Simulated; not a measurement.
# GaAs: a test of stability by relaxation and further scans, part 2 of 2

This session takes GaAs and sets out to disturb the structure and relax it again.

DFT r2SCAN, scalar-relativistic, plane waves, PAW. Earlier steps stand in the parts before.

## (11) Single point of the disturbed structure

input.yaml

```yaml
crystal:
  lattice:
    - [-2.5418893288, 2.542093085, 1.4455246713]
    - [2.5418893288, -2.542093085, 1.4455246713]
    - [2.5418893288, 2.542093085, -1.4455246713]
  atoms:
    - { symbol: Ga, position: [0.652140307, 0.1499925966, 0.506849386] }
    - { symbol: As, position: [0.902338693, 0.9044864034, -0.006849386] }
basis:
  ecutwfc: 500
kpoints:
  mp_grid: { grid: [14, 14, 14] }
hamiltonian:
  xc: r2scan
scf:
  occupations: { method: gaussian, width: 0.15 }
output:
  forces: true
  stress: true
  eigenvalues: true
  write_density: true
  write_potential: true
  elf: true
  volumetric_format: npy
```

Run with:

```console
$ dft run input.yaml --threads 1 --pin off --max-ram 2560MiB --backend cpu --events-out ev --progress --plain --runs-dir out
```

Output:

```text
Warning: RAYON_NUM_THREADS=1 ignored (pool sized by the plan → 1); use --threads N
Engine: dft, x86_64-unknown-linux-gnu
Pseudopotentials: kind: paw
Pseudopotential: Ga, paw, valence charge 13, recommended cutoff 500 eV (meta_gga), Ga.paw
Pseudopotential: As, paw, valence charge 15, recommended cutoff 500 eV (meta_gga), As.paw
Functional definition: r2SCAN
  parameter k0 = 0.174
  parameter k1 = 0.065
  parameter a1 = 4.9479
  exchange = r2scan_x(k0 = k0, k1 = k1, a1 = a1)
  correlation = r2scan_c
Crystal: 2 atoms, lattice volume = 37.362 Å³
Basis set: ecut = 500 eV, 933 PW (Γ), exchange–correlation on 120×120×120 points (64 copies of the dense FFT grid, shifted against one another)
Bands: 18, of which v1, the nominal top of the filled ones, is band 14 counted from 1 (13 counted from 0)
Symmetry: 1 space group operations
Space group: P1 (ITA 1), of the structure as read, at distance tolerance 3.3e-5 Å
k-points: 1376 of 2744 (time reversal used)
Non-local potential: Ga, projectors of the file, l = 0: 2, l = 1: 2, l = 2: 3, l = 3: 1
Non-local potential: As, projectors of the file, l = 0: 2, l = 1: 2, l = 2: 3, l = 3: 1
PAW form: soft (Blöchl's): semilocal exchange-correlation on the pseudo side does not see the compensation charge
PAW frozen core: Ga, regenerated for the run's functional (the file was generated under x = pbe(κ = 0.804, μ = 0.2195149727645171), c = pbe(β = 0.06672455060314922))
PAW frozen core: As, regenerated for the run's functional (the file was generated under x = pbe(κ = 0.804, μ = 0.2195149727645171), c = pbe(β = 0.06672455060314922))
PAW one-centre angular grid: Ga, 590 points (default); XC on 160 Gauss nodes
PAW one-centre angular grid: As, 590 points (default); XC on 160 Gauss nodes
Initial density: superposition of atomic densities (neutral atoms: chi_scale 0, normalization atom), corrected by the library's trained network
Initial wavefunctions: pseudopotential atomic-orbital guess
Functional: x = r2scan, c = r2scan; τ floored in thin density (d = 2e-4 eV/Å³)
SCF iter   1: F=—  HF=-8654.764845 eV  |F-HF|=—  |Δ(HF+E_count)|=         —  Δρ=7.98e-3  dr2=1.06e-2  dr2_τ=1.72e-3  ethr=1.77e-3  ⟨swp⟩=5.0  Hψ=105185  notcnv=0
preconditioner: auto → Kerker (q_TF=auto, 2.600 Å⁻¹)  [metal: Δε(μ)=0.001 eV  Ē_g=16.160 eV  σ=0.150 eV  W_gap=0.00  n_scr=16 (ndim 8)  ℏωp=25.8 eV  f_vac=0.000  D(μ)=0.67/eV (n_scr^D=4)]
SCF iter   2: F=—  HF=-8654.788761 eV  |F-HF|=—  |Δ(HF+E_count)|=   2.39e-2  Δρ=3.09e-3  dr2=3.21e-3  dr2_τ=3.36e-5  ethr=3.78e-5  ⟨swp⟩=2.0  Hψ=60351  notcnv=0  defer=175
SCF iter   3: F=—  HF=-8654.788988 eV  |F-HF|=—  |Δ(HF+E_count)|=   2.27e-4  Δρ=2.17e-3  dr2=1.50e-3  dr2_τ=8.13e-6  ethr=1.15e-5  ⟨swp⟩=2.0  Hψ=36994  notcnv=0  defer=175
SCF iter   4: F=—  HF=-8654.789131 eV  |F-HF|=—  |Δ(HF+E_count)|=   1.44e-4  Δρ=5.27e-4  dr2=1.00e-4  dr2_τ=1.22e-6  ethr=5.35e-6  ⟨swp⟩=3.0  Hψ=43913  notcnv=0  defer=175
SCF iter   5: F=—  HF=-8654.789132 eV  |F-HF|=—  |Δ(HF+E_count)|=   4.68e-7  Δρ=2.64e-4  dr2=1.74e-5  dr2_τ=2.16e-7  ethr=3.58e-7  ⟨swp⟩=2.0  Hψ=43894  notcnv=0  defer=175
SCF iter   6: F=—  HF=-8654.789141 eV  |F-HF|=—  |Δ(HF+E_count)|=   8.96e-6  Δρ=7.67e-5  dr2=2.85e-6  dr2_τ=2.47e-8  ethr=6.20e-8  ⟨swp⟩=3.0  Hψ=42888  notcnv=0  defer=175
SCF iter   7: F=—  HF=-8654.789142 eV  |F-HF|=—  |Δ(HF+E_count)|=   1.41e-6  Δρ=1.30e-5  dr2=1.03e-7  dr2_τ=7.54e-10  ethr=1.02e-8  ⟨swp⟩=2.0  Hψ=30142  notcnv=0  defer=175
SCF iter   8: F=-8654.789142 eV  HF=-8654.789142 eV  |F-HF|=1.89e-9  |Δ(HF+E_count)|=   7.60e-9  Δρ=4.13e-6  dr2=1.04e-8  dr2_τ=3.47e-11  ethr=3.57e-10  ⟨swp⟩=7.9  Hψ=142034  notcnv=0
SCF 1 converged in 8 iterations: F = -8654.789142 eV  dr2 = 1.04e-8
SCF converged after 8 iterations
Free energy (F): -8654.789142 eV
Harris-Foulkes:  -8654.789142 eV  (|F-HF|=1.89e-9)
Internal energy: -8654.781580 eV  (E = F + TS)
E sigma→0 (E₀):  -8654.785361 eV
Entropy (-TS):   -0.007563 eV (-3.781 meV/atom)
Fermi energy:    11.079424 eV
--- Per-component energies (eV) ---
  E_band       = -257.649372
  E_kinetic    = 217.599238
  E_local      = -3292.015573  (includes V_loc(G=0)·N_el)
  E_nonlocal   = -244.564561
  E_hartree    = 1699.611058
  E_xc         = -136.704124
  E_vxc        = -144.162735  (∫ρ·V_xc dr)
  E_paw        = -3849.497612  (= ΣΔE_a)
  E_vpaw       = -201.347866  (= ΣTr[D̂ρ^β])
  E_aug_tail   = -0.000046  (compensation charges beyond the density's cutoff)
  E_vtau       = 7.620711  (kinetic-family band-sum trace: ∫τ·v_τ [+ j·A + Jᵃ·Aᵃ] dr)
  E_ewald      = -3047.099482
  E_core_change = -2.110478  (= ΣΔE_core)
  E_smearing   = -0.007563  (= −TS)
  E_closure    = -0.000000  (closes the sum)
  Σ components = -8654.789142   (vs F -8654.789142, Δ=0.00e0)
--- Forces (eV/Å), atoms counted from 1 ---
  atom   1  Ga    -0.07324228    -0.16230593     0.02658168
  atom   2  As     0.07324221     0.16230400    -0.02658115
  max |Σ_I F_I| component: 1.94e-6 eV/Å
--- Stress (GPa, compression-positive) ---
       -0.474493       0.006826       0.120385
        0.006826       0.368556      -0.241849
        0.120385      -0.241849       0.006843
  P = ⅓ Tr σ = -0.0330 GPa (-0.330 kbar)
--- Band table (eV; the first three rows and the last of 1376) ---
  k-point 0: bands = ["-25.5422", "-25.4902", "-25.4894", "-25.4603", "-25.4532", "-4.6624", "-4.4748", "-4.4726", "-4.4083", "-4.4068", "-3.2911", "7.9370", "8.5024", "8.5389", "15.2712", "16.1330", "19.7578", "19.8448"]
  k-point 1: bands = ["-25.5422", "-25.4902", "-25.4894", "-25.4603", "-25.4530", "-4.6603", "-4.4748", "-4.4735", "-4.4085", "-4.4064", "-3.2415", "7.0005", "8.5739", "9.3638", "15.5271", "16.0752", "19.1678", "19.5544"]
  k-point 2: bands = ["-25.5422", "-25.4902", "-25.4893", "-25.4604", "-25.4527", "-4.6548", "-4.4806", "-4.4701", "-4.4100", "-4.4042", "-3.0939", "5.8046", "8.7527", "10.2773", "15.9010", "16.2381", "18.1154", "18.9396"]
  k-point 1375: bands = ["-25.5421", "-25.4893", "-25.4885", "-25.4626", "-25.4485", "-4.7062", "-4.6396", "-4.4078", "-4.3957", "-4.3942", "-0.2949", "4.5981", "5.0094", "5.0798", "14.8025", "17.7219", "22.9079", "22.9785"]
```

It took 66 s on 1 thread of AMD EPYC 9R45 (Zen 5), shared host.

The SCF converged, but the job hit its time limit in the analysis after it, so its record is incomplete and it isn't used below.

## (12) Summary of results

This closing draws on all 2 parts.

| quantity | value |
| --- | --- |
| cost of the disturbance (test of stability by relaxation, step 5) | 128.8 meV/atom |
| end of the relaxation, from the reference (test of stability by relaxation, step 5) | +106.0 meV/atom |
| final space group (test of stability by relaxation, step 5) | P1 (tolerance 0.05 Å; reference Imm2) |
| step 3, run with pseudopotentials.kind nc, spin_polarized true, spin_orbit true (against step 2) | refused |
| step 7, run with hubbard.sites [{species: Ga, l: f, u_eff: 4.0}] (against step 6) | refused |

What this shows: Test of stability by relaxation, step 5: it ends 106.0 meV/atom above the reference, since the strained cell was held fixed. Symmetry broken, then relaxed, step 10: this part did not finish, so it gives no result.
